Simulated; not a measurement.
# C₇H₁₆O: a spread of methods and bases

Aim: run C₇H₁₆O under a spread of inputs, and see what each costs and gives.

Method: the settings change from run to run; program: unnamed code, Gaussian basis.

## (1) The geometry

An earlier PBE0-D4 in a triple-zeta def2 set relaxation fixed the geometry.

SMILES `CCCC(O)CCC`, 24 atoms, charge 0, spin multiplicity 1.

Atoms are counted from 1 here; the program's logs count them from 0.

Bond lengths: C1–C2 1.519 Å, C1–H9 1.094 Å, C1–H10 1.093 Å, C1–H11 1.092 Å, C2–C3 1.521 Å, C2–H12 1.097 Å, C2–H13 1.095 Å, C3–C4 1.525 Å, C3–H14 1.095 Å, C3–H15 1.097 Å, C4–O5 1.420 Å, C4–C6 1.522 Å, C4–H16 1.096 Å, O5–H17 0.961 Å, C6–C7 1.519 Å, C6–H18 1.097 Å, C6–H19 1.098 Å, C7–C8 1.518 Å and more. Angles: C2–C1–H9 111.0°, C2–C1–H10 111.0°, C2–C1–H11 111.6°, H9–C1–H10 107.5°, H9–C1–H11 107.7°, H10–C1–H11 107.8°, C1–C2–C3 112.3°, C1–C2–H12 108.8°, C1–C2–H13 109.3°, C3–C2–H12 109.8°, C3–C2–H13 110.1°, H12–C2–H13 106.4°, C2–C3–C4 115.5°, C2–C3–H14 109.1°, C2–C3–H15 109.2°, C4–C3–H14 107.7°, C4–C3–H15 108.5°, H14–C3–H15 106.6° and more.

## (2) PBE-QIDH/def2-SVPD

Input file in.yaml:

```yaml
crystal:
  periodic: [false, false, false]
  atoms:
    - {symbol: C, position_ang: [-0.858912, -2.900368, 1.835860]}
    - {symbol: C, position_ang: [-0.227840, -1.891467, 0.891244]}
    - {symbol: C, position_ang: [-0.059082, -0.524223, 1.536432]}
    - {symbol: C, position_ang: [0.636946, 0.525187, 0.676302]}
    - {symbol: O, position_ang: [1.991566, 0.180542, 0.425086]}
    - {symbol: C, position_ang: [-0.103442, 0.841031, -0.615142]}
    - {symbol: C, position_ang: [0.461698, 2.041591, -1.355176]}
    - {symbol: C, position_ang: [-0.243810, 2.307754, -2.673109]}
    - {symbol: H, position_ang: [-1.850009, -2.568725, 2.157904]}
    - {symbol: H, position_ang: [-0.248947, -3.032174, 2.733687]}
    - {symbol: H, position_ang: [-0.972856, -3.878508, 1.363142]}
    - {symbol: H, position_ang: [0.748806, -2.272900, 0.569108]}
    - {symbol: H, position_ang: [-0.840946, -1.807947, -0.011884]}
    - {symbol: H, position_ang: [0.518373, -0.633684, 2.460775]}
    - {symbol: H, position_ang: [-1.043686, -0.138473, 1.826814]}
    - {symbol: H, position_ang: [0.702597, 1.446746, 1.265664]}
    - {symbol: H, position_ang: [1.999133, -0.598961, -0.137617]}
    - {symbol: H, position_ang: [-1.162437, 1.011695, -0.385704]}
    - {symbol: H, position_ang: [-0.074212, -0.038502, -1.272152]}
    - {symbol: H, position_ang: [0.386124, 2.925155, -0.710763]}
    - {symbol: H, position_ang: [1.530352, 1.882490, -1.525739]}
    - {symbol: H, position_ang: [0.174738, 3.178058, -3.183710]}
    - {symbol: H, position_ang: [-0.152821, 1.452331, -3.348949]}
    - {symbol: H, position_ang: [-1.311334, 2.493342, -2.522082]}
basis:
  gaussian: {orbitals: def2-SVPD}
hamiltonian: {xc: {name: PBE-QIDH}}
output: {forces: true}
```

Launch:

```
$ dft run in.yaml --threads 4 --pin off --events-out ev --progress --plain --max-ram 66560MiB --backend cuda --devices 0, --max-vram 37GiB
```

The program printed (excerpt; [...] marks lines left out):

```text
Functional definition: PBE-QIDH
  name "PBE-QIDH"
  cite "Brémond, Sancho-García, Pérez-Jiménez & Adamo, J. Chem. Phys. 141, 031101 (2014) doi:10.1063/1.4890314"
  cite "Perdew, Burke & Ernzerhof, Phys. Rev. Lett. 77, 3865 (1996) doi:10.1103/PhysRevLett.77.3865"
[...]
2899 factors; integrals over basis functions are off by at most 1.0e-3 eV
[...]
mean field -9533.88601425 eV, -350.3638487238 hartree, gradient 1.9e-6 eV, S^2 0.000000; 0 other end points of the search recorded, 0 dependent functions left out
8 core orbitals not correlated: weight in the atoms' cores, before any rotation towards them, 1.000 or more for the frozen orbitals, at most 0.000 for the correlated occupied ones
reference -9533.88603299 eV, -350.3638494125 hartree; 25, 25 occupied and 258, 258 virtual orbitals, 2899 factors
second order -38.58398529 eV of doubles, -0.00000000 eV of singles
[...]
Total energy: -9546.74736143 eV, -350.8364945146 hartree
Atom 0 at    -0.858912    -2.900368     1.835860 Å, force     0.025399     0.048360    -0.043654 eV/Å
Atom 1 at    -0.227840    -1.891467     0.891244 Å, force    -0.007220     0.006857     0.071883 eV/Å
Atom 2 at    -0.059082    -0.524223     1.536432 Å, force     0.057449    -0.018557    -0.080971 eV/Å
Atom 3 at     0.636946     0.525187     0.676302 Å, force     0.110411    -0.029275    -0.001274 eV/Å
[...]
Atom 8 at    -1.850009    -2.568725     2.157904 Å, force    -0.074481     0.031734     0.015803 eV/Å
Atom 9 at    -0.248947    -3.032174     2.733687 Å, force     0.055528    -0.004589     0.060860 eV/Å
Atom 10 at    -0.972856    -3.878508     1.363142 Å, force    -0.003749    -0.061969    -0.037578 eV/Å
Atom 11 at     0.748806    -2.272900     0.569108 Å, force     0.072079    -0.014535    -0.023956 eV/Å
Atom 12 at    -0.840946    -1.807947    -0.011884 Å, force    -0.052604     0.013877    -0.066808 eV/Å
Atom 13 at     0.518373    -0.633684     2.460775 Å, force     0.046260    -0.003089     0.063577 eV/Å
Atom 14 at    -1.043686    -0.138473     1.826814 Å, force    -0.075368     0.042577     0.010823 eV/Å
Atom 15 at     0.702597     1.446746     1.265664 Å, force    -0.002269     0.045647     0.031314 eV/Å
Atom 16 at     1.999133    -0.598961    -0.137617 Å, force     0.067964     0.148565     0.110918 eV/Å
Atom 17 at    -1.162437     1.011695    -0.385704 Å, force    -0.075681     0.014245     0.033947 eV/Å
Atom 18 at    -0.074212    -0.038502    -1.272152 Å, force     0.010475    -0.067168    -0.045367 eV/Å
Atom 19 at     0.386124     2.925155    -0.710763 Å, force    -0.009627     0.055358     0.051321 eV/Å
Atom 20 at     1.530352     1.882490    -1.525739 Å, force     0.080920    -0.017187    -0.015279 eV/Å
Atom 21 at     0.174738     3.178058    -3.183710 Å, force     0.035178     0.062869    -0.030065 eV/Å
Atom 22 at    -0.152821     1.452331    -3.348949 Å, force     0.016608    -0.068938    -0.041744 eV/Å
Atom 23 at    -1.311334     2.493342    -2.522082 Å, force    -0.079312     0.015129     0.024886 eV/Å
Dipole moment:    -0.296579    -0.159025    -0.102057 e Å
```

It took 7 s on 1 × H100 (card shared with other runs) with 4 threads of AMD EPYC 7R13, shared host; peak host memory 2 GiB.

Largest force 0.330 eV/Å, dipole 1.69 D.

## (3) wB97M-V/def2-TZVPP

Set apart from the defaults: charge +1, multiplicity 2, a grid of angular degree 23.

in.yaml, as its differences from that of step 2:

```diff
@@ -28,4 +28,5 @@
 basis:
-  gaussian: {orbitals: def2-SVPD}
-hamiltonian: {xc: {name: PBE-QIDH}}
-output: {forces: true}
+  gaussian: {orbitals: def2-TZVPP, final_grid: {core_spheres: 8, valence_spheres: 7, degree: 23}}
+total_charge: 1
+magnetization: {spin_polarized: true, initial_magnetization: 1}
+hamiltonian: {xc: {name: wB97M-V}}
```

Same command.

The program printed (excerpt; [...] marks lines left out):

```text
Functional definition: wB97M-V
  name "wB97M-V"
  cite "Mardirossian & Head-Gordon, J. Chem. Phys. 144, 214110 (2016) doi:10.1063/1.4952647"
  cite "Becke, J. Chem. Phys. 107, 8554 (1997) doi:10.1063/1.475007"
  cite "Vydrov & Van Voorhis, J. Chem. Phys. 133, 244103 (2010) doi:10.1063/1.3521275"
  # Of w^i u^j: cxij and so on, Table III.
[...]
  gx(w, u) = 1 - cx + cx01*u + cx10*w
  gss(w, u) = css00 + css04*u^4 + css10*w + css20*w^2 + css43*w^4*u^3
  gos(w, u) = cos00 + cos10*w + (cos20 + cos21*u)*w^2 + (cos60 + cos61*u)*w^6
[...]
      + integral(e_c_pw_mod_opposite_spin*gos(b97_w_opposite, b97_u_opposite)) + vv10(b, c)
2355 factors; their error is unknown
636 factors; integrals over basis functions are off by at most 8.1e-6 eV
[...]
mean field -9556.46996789 eV, -351.1937937118 hartree, gradient 3.7e-5 eV, S^2 0.754355; 4 other end points of the search recorded, 0 dependent functions left out
reference -9556.47002707 eV, -351.1937958870 hartree; 33, 32 occupied and 439, 440 virtual orbitals, 2355 factors
Total energy: -9556.47002707 eV, -351.1937958870 hartree
```

Wall time 9 s (1 × H100 (card shared with other runs) with 4 threads of AMD EPYC 7R13, shared host).

⟨S²⟩ 0.754.

## (4) revPBE0/def2-SVP

Options: coordinates scaled by 0.92, density fitting with cc-pVTZ-jkfit, D3(BJ) with three-body dispersion, relativity set to scalar, the search for lower states set to light.

Input file in.yaml:

```yaml
crystal:
  periodic: [false, false, false]
  atoms:
    - {symbol: C, position_ang: [-0.790199, -2.668339, 1.688991]}
    - {symbol: C, position_ang: [-0.209613, -1.740149, 0.819945]}
    - {symbol: C, position_ang: [-0.054355, -0.482285, 1.413518]}
    - {symbol: C, position_ang: [0.585990, 0.483172, 0.622198]}
    - {symbol: O, position_ang: [1.832241, 0.166099, 0.391079]}
    - {symbol: C, position_ang: [-0.095167, 0.773748, -0.565931]}
    - {symbol: C, position_ang: [0.424762, 1.878264, -1.246762]}
    - {symbol: C, position_ang: [-0.224305, 2.123134, -2.459261]}
    - {symbol: H, position_ang: [-1.702008, -2.363227, 1.985272]}
    - {symbol: H, position_ang: [-0.229031, -2.789600, 2.514992]}
    - {symbol: H, position_ang: [-0.895028, -3.568228, 1.254091]}
    - {symbol: H, position_ang: [0.688902, -2.091068, 0.523580]}
    - {symbol: H, position_ang: [-0.773670, -1.663311, -0.010933]}
    - {symbol: H, position_ang: [0.476904, -0.582990, 2.263913]}
    - {symbol: H, position_ang: [-0.960191, -0.127396, 1.680669]}
    - {symbol: H, position_ang: [0.646389, 1.331006, 1.164411]}
    - {symbol: H, position_ang: [1.839203, -0.551044, -0.126608]}
    - {symbol: H, position_ang: [-1.069442, 0.930759, -0.354848]}
    - {symbol: H, position_ang: [-0.068275, -0.035422, -1.170380]}
    - {symbol: H, position_ang: [0.355234, 2.691143, -0.653902]}
    - {symbol: H, position_ang: [1.407923, 1.731891, -1.403680]}
    - {symbol: H, position_ang: [0.160759, 2.923814, -2.929013]}
    - {symbol: H, position_ang: [-0.140595, 1.336145, -3.081033]}
    - {symbol: H, position_ang: [-1.206427, 2.293875, -2.320315]}
basis:
  gaussian: {orbitals: def2-SVP, fitting: {mean_field: cc-pVTZ-jkfit}}
hamiltonian: {xc: {name: revPBE0}, dispersion: d3bjatm, pseudopotentials: {relativity: scalar}}
scf: {lower_state_search: light}
```

Launch:

```
$ dft run in.yaml --threads 4 --pin off --events-out ev --progress --plain --max-ram 66560MiB --backend cpu
```

The program printed:

```text
Functional definition: revPBE0
  name "revPBE0"
  cite "Zhang & Yang, Phys. Rev. Lett. 80, 890 (1998) doi:10.1103/PhysRevLett.80.890"
  cite "Adamo & Barone, J. Chem. Phys. 110, 6158 (1999) doi:10.1063/1.478522"
  cite "Perdew, Burke & Ernzerhof, Phys. Rev. Lett. 77, 3865 (1996) doi:10.1103/PhysRevLett.77.3865"
  parameter a = 0.25
  parameter kappa = 1.245
  parameter beta = 0.06672455060314922
  exchange = (1 - a)*pbe_x(kappa = kappa, mu = beta*pi^2/3) + a*exact_x
  correlation = pbe_c(beta = beta)
1112 factors; integrals over basis functions are off by at most 9.7e-2 eV
mean field evaluation 1: about -9538.6016 eV, gradient 8.5e1 eV
mean field evaluation 2: about -9536.7554 eV, gradient 9.0e1 eV
mean field evaluation 4: about -9555.3660 eV, gradient 2.2e0 eV
mean field evaluation 8: about -9555.3672 eV, gradient 4.1e-2 eV
mean field -9555.36716565 eV, -351.1532664771 hartree, gradient 4.8e-5 eV, S^2 0.000000; 0 other end points of the search recorded, 0 dependent functions left out
reference -9555.36720344 eV, -351.1532678660 hartree; 33, 33 occupied and 159, 159 virtual orbitals, 1112 factors
Total energy: -9556.66782380 eV, -351.2010647825 hartree
Relativity: scalar
```

It took 2.8 s on 4 threads of AMD EPYC 7R13, shared host.

## (5) LC-wPBE/def2-SVP

This run has a point charge of 1.00 e beside it, relativity set to scalar.

Input file in.yaml:

```yaml
crystal:
  periodic: [false, false, false]
  atoms:
    - {symbol: C, position_ang: [-0.858912, -2.900368, 1.835860]}
    - {symbol: C, position_ang: [-0.227840, -1.891467, 0.891244]}
    - {symbol: C, position_ang: [-0.059082, -0.524223, 1.536432]}
    - {symbol: C, position_ang: [0.636946, 0.525187, 0.676302]}
    - {symbol: O, position_ang: [1.991566, 0.180542, 0.425086]}
    - {symbol: C, position_ang: [-0.103442, 0.841031, -0.615142]}
    - {symbol: C, position_ang: [0.461698, 2.041591, -1.355176]}
    - {symbol: C, position_ang: [-0.243810, 2.307754, -2.673109]}
    - {symbol: H, position_ang: [-1.850009, -2.568725, 2.157904]}
    - {symbol: H, position_ang: [-0.248947, -3.032174, 2.733687]}
    - {symbol: H, position_ang: [-0.972856, -3.878508, 1.363142]}
    - {symbol: H, position_ang: [0.748806, -2.272900, 0.569108]}
    - {symbol: H, position_ang: [-0.840946, -1.807947, -0.011884]}
    - {symbol: H, position_ang: [0.518373, -0.633684, 2.460775]}
    - {symbol: H, position_ang: [-1.043686, -0.138473, 1.826814]}
    - {symbol: H, position_ang: [0.702597, 1.446746, 1.265664]}
    - {symbol: H, position_ang: [1.999133, -0.598961, -0.137617]}
    - {symbol: H, position_ang: [-1.162437, 1.011695, -0.385704]}
    - {symbol: H, position_ang: [-0.074212, -0.038502, -1.272152]}
    - {symbol: H, position_ang: [0.386124, 2.925155, -0.710763]}
    - {symbol: H, position_ang: [1.530352, 1.882490, -1.525739]}
    - {symbol: H, position_ang: [0.174738, 3.178058, -3.183710]}
    - {symbol: H, position_ang: [-0.152821, 1.452331, -3.348949]}
    - {symbol: H, position_ang: [-1.311334, 2.493342, -2.522082]}
basis:
  gaussian: {orbitals: def2-SVP, point_charges: [{charge: 1.00, position_ang: [5.928, 0.629, 0.425]}]}
hamiltonian: {xc: {name: LC-wPBE}, pseudopotentials: {relativity: scalar}}
output: {forces: true}
```

Same command.

The program printed:

```text
Functional definition: LC-wPBE
  name "LC-wPBE"
  cite "Vydrov & Scuseria, J. Chem. Phys. 125, 234109 (2006) doi:10.1063/1.2409292"
  cite "Heyd & Scuseria, J. Chem. Phys. 120, 7274 (2004) doi:10.1063/1.1668634"
  cite "Ernzerhof & Perdew, J. Chem. Phys. 109, 3313 (1998) doi:10.1063/1.476928"
  cite "Perdew, Burke & Ernzerhof, Phys. Rev. Lett. 77, 3865 (1996) doi:10.1103/PhysRevLett.77.3865"
  parent pbe
  parameter omega = 0.4/bohr
  exchange = pbe_x_sr(omega) + exact_x_lr(omega)
  correlation = pbe_c
2177 factors; their error is unknown
688 factors; integrals over basis functions are off by at most 1.7e-5 eV
mean field evaluation 1: about -9553.3444 eV, gradient 5.3e1 eV
mean field evaluation 2: about -9556.7115 eV, gradient 4.0e1 eV
mean field evaluation 4: about -9559.7515 eV, gradient 2.3e0 eV
mean field evaluation 8: about -9559.7806 eV, gradient 6.2e-2 eV
mean field evaluation 16: about -9559.6705 eV, gradient 9.0e-5 eV
mean field -9559.67048972 eV, -351.3114107198 hartree, gradient 2.1e-5 eV, S^2 0.000000; 0 other end points of the search recorded, 0 dependent functions left out
the calculation of the forces begins
reference -9559.67048973 eV, -351.3114107201 hartree; 33, 33 occupied and 159, 159 virtual orbitals, 2177 factors
Total energy: -9559.67048973 eV, -351.3114107201 hartree
Relativity: scalar
Atom 0 at    -0.858912    -2.900368     1.835860 Å, force     0.086620     0.121273    -0.132130 eV/Å
Atom 1 at    -0.227840    -1.891467     0.891244 Å, force    -0.098575     0.020107     0.230077 eV/Å
Atom 2 at    -0.059082    -0.524223     1.536432 Å, force     0.118736    -0.022056    -0.209478 eV/Å
Atom 3 at     0.636946     0.525187     0.676302 Å, force    -0.216945    -0.076307    -0.004593 eV/Å
Atom 4 at     1.991566     0.180542     0.425086 Å, force     0.523647     0.043201    -0.005282 eV/Å
Atom 5 at    -0.103442     0.841031    -0.615142 Å, force     0.238236     0.119591     0.080780 eV/Å
Atom 6 at     0.461698     2.041591    -1.355176 Å, force    -0.267013    -0.068704    -0.112020 eV/Å
Atom 7 at    -0.243810     2.307754    -2.673109 Å, force     0.117597    -0.026730     0.145013 eV/Å
Atom 8 at    -1.850009    -2.568725     2.157904 Å, force    -0.188136     0.052201     0.059433 eV/Å
Atom 9 at    -0.248947    -3.032174     2.733687 Å, force     0.112599    -0.040303     0.193955 eV/Å
Atom 10 at    -0.972856    -3.878508     1.363142 Å, force    -0.029494    -0.189738    -0.093086 eV/Å
Atom 11 at     0.748806    -2.272900     0.569108 Å, force     0.222473    -0.071930    -0.090029 eV/Å
Atom 12 at    -0.840946    -1.807947    -0.011884 Å, force    -0.117117     0.005504    -0.179355 eV/Å
Atom 13 at     0.518373    -0.633684     2.460775 Å, force     0.093118    -0.015393     0.203186 eV/Å
Atom 14 at    -1.043686    -0.138473     1.826814 Å, force    -0.130949     0.073201     0.059614 eV/Å
Atom 15 at     0.702597     1.446746     1.265664 Å, force    -0.016605     0.173229     0.109991 eV/Å
Atom 16 at     1.999133    -0.598961    -0.137617 Å, force    -0.240738    -0.150268    -0.083826 eV/Å
Atom 17 at    -1.162437     1.011695    -0.385704 Å, force    -0.143960     0.013692     0.040017 eV/Å
Atom 18 at    -0.074212    -0.038502    -1.272152 Å, force    -0.015406    -0.161513    -0.116236 eV/Å
Atom 19 at     0.386124     2.925155    -0.710763 Å, force    -0.008115     0.175401     0.121638 eV/Å
Atom 20 at     1.530352     1.882490    -1.525739 Å, force     0.259539    -0.058414    -0.030032 eV/Å
Atom 21 at     0.174738     3.178058    -3.183710 Å, force     0.069847     0.182179    -0.106367 eV/Å
Atom 22 at    -0.152821     1.452331    -3.348949 Å, force     0.005704    -0.162696    -0.141740 eV/Å
Atom 23 at    -1.311334     2.493342    -2.522082 Å, force    -0.183813     0.039910     0.029001 eV/Å
Dipole moment:    -0.536402    -0.197479    -0.119371 e Å
```

Run time: 3.6 s. Hardware: 4 threads of AMD EPYC 7R13, shared host.

Largest force 0.525 eV/Å, dipole 2.80 D.

## (6) BLYP/6-31G

Set apart from the defaults: atoms shaken by 0.03 Å.

Input file in.yaml:

```yaml
crystal:
  periodic: [false, false, false]
  atoms:
    - {symbol: C, position_ang: [-0.884048, -2.913091, 1.789580]}
    - {symbol: C, position_ang: [-0.195785, -1.912956, 0.875662]}
    - {symbol: C, position_ang: [-0.077780, -0.515148, 1.631086]}
    - {symbol: C, position_ang: [0.594724, 0.486420, 0.675533]}
    - {symbol: O, position_ang: [1.971470, 0.236916, 0.440339]}
    - {symbol: C, position_ang: [-0.131711, 0.838711, -0.607018]}
    - {symbol: C, position_ang: [0.465717, 2.026105, -1.383612]}
    - {symbol: C, position_ang: [-0.216284, 2.300916, -2.716534]}
    - {symbol: H, position_ang: [-1.845642, -2.580889, 2.179760]}
    - {symbol: H, position_ang: [-0.191021, -3.022666, 2.771785]}
    - {symbol: H, position_ang: [-1.002588, -3.873901, 1.382223]}
    - {symbol: H, position_ang: [0.750396, -2.252034, 0.576073]}
    - {symbol: H, position_ang: [-0.825618, -1.834117, 0.042751]}
    - {symbol: H, position_ang: [0.519786, -0.647836, 2.425759]}
    - {symbol: H, position_ang: [-1.076025, -0.162032, 1.846699]}
    - {symbol: H, position_ang: [0.728385, 1.448043, 1.294322]}
    - {symbol: H, position_ang: [2.007124, -0.610963, -0.146264]}
    - {symbol: H, position_ang: [-1.150119, 1.010121, -0.400697]}
    - {symbol: H, position_ang: [-0.063126, -0.015304, -1.223314]}
    - {symbol: H, position_ang: [0.430335, 2.899346, -0.746967]}
    - {symbol: H, position_ang: [1.590629, 1.891336, -1.519581]}
    - {symbol: H, position_ang: [0.228777, 3.158608, -3.180892]}
    - {symbol: H, position_ang: [-0.142421, 1.490653, -3.361709]}
    - {symbol: H, position_ang: [-1.283392, 2.472916, -2.525793]}
basis:
  gaussian: {orbitals: 6-31G}
hamiltonian: {xc: {name: BLYP}}
```

Same command.

The program printed:

```text
Functional definition: BLYP
  name "BLYP"
  cite "Becke, Phys. Rev. A 38, 3098 (1988) doi:10.1103/PhysRevA.38.3098"
  cite "Lee, Yang & Parr, Phys. Rev. B 37, 785 (1988) doi:10.1103/PhysRevB.37.785"
  parameter beta = 0.0042
  parameter a = 0.04918
  parameter b = 0.132
  parameter c = 0.2533
  parameter d = 0.349
  exchange = b88_x(beta = beta)
  correlation = lyp_c(a = a, b = b, c = c, d = d)
1476 factors; integrals over basis functions are off by at most 1.9e-4 eV
mean field evaluation 1: about -9538.1317 eV, gradient 9.1e1 eV
mean field evaluation 2: about -9513.4976 eV, gradient 1.3e2 eV
mean field evaluation 4: about -9558.3701 eV, gradient 9.2e0 eV
mean field evaluation 8: about -9558.4898 eV, gradient 6.5e-2 eV
mean field evaluation 16: about -9558.4898 eV, gradient 2.8e-5 eV
mean field -9558.48979189 eV, -351.2680208750 hartree, gradient 2.8e-5 eV, S^2 0.000000; 0 other end points of the search recorded, 0 dependent functions left out
reference -9558.49015398 eV, -351.2680341816 hartree; 33, 33 occupied and 71, 71 virtual orbitals, 1476 factors
Total energy: -9558.49015398 eV, -351.2680341816 hartree
```

Wall time 1.4 s (4 threads of AMD EPYC 7R13, shared host).

(Continued in part 2 of 2.)
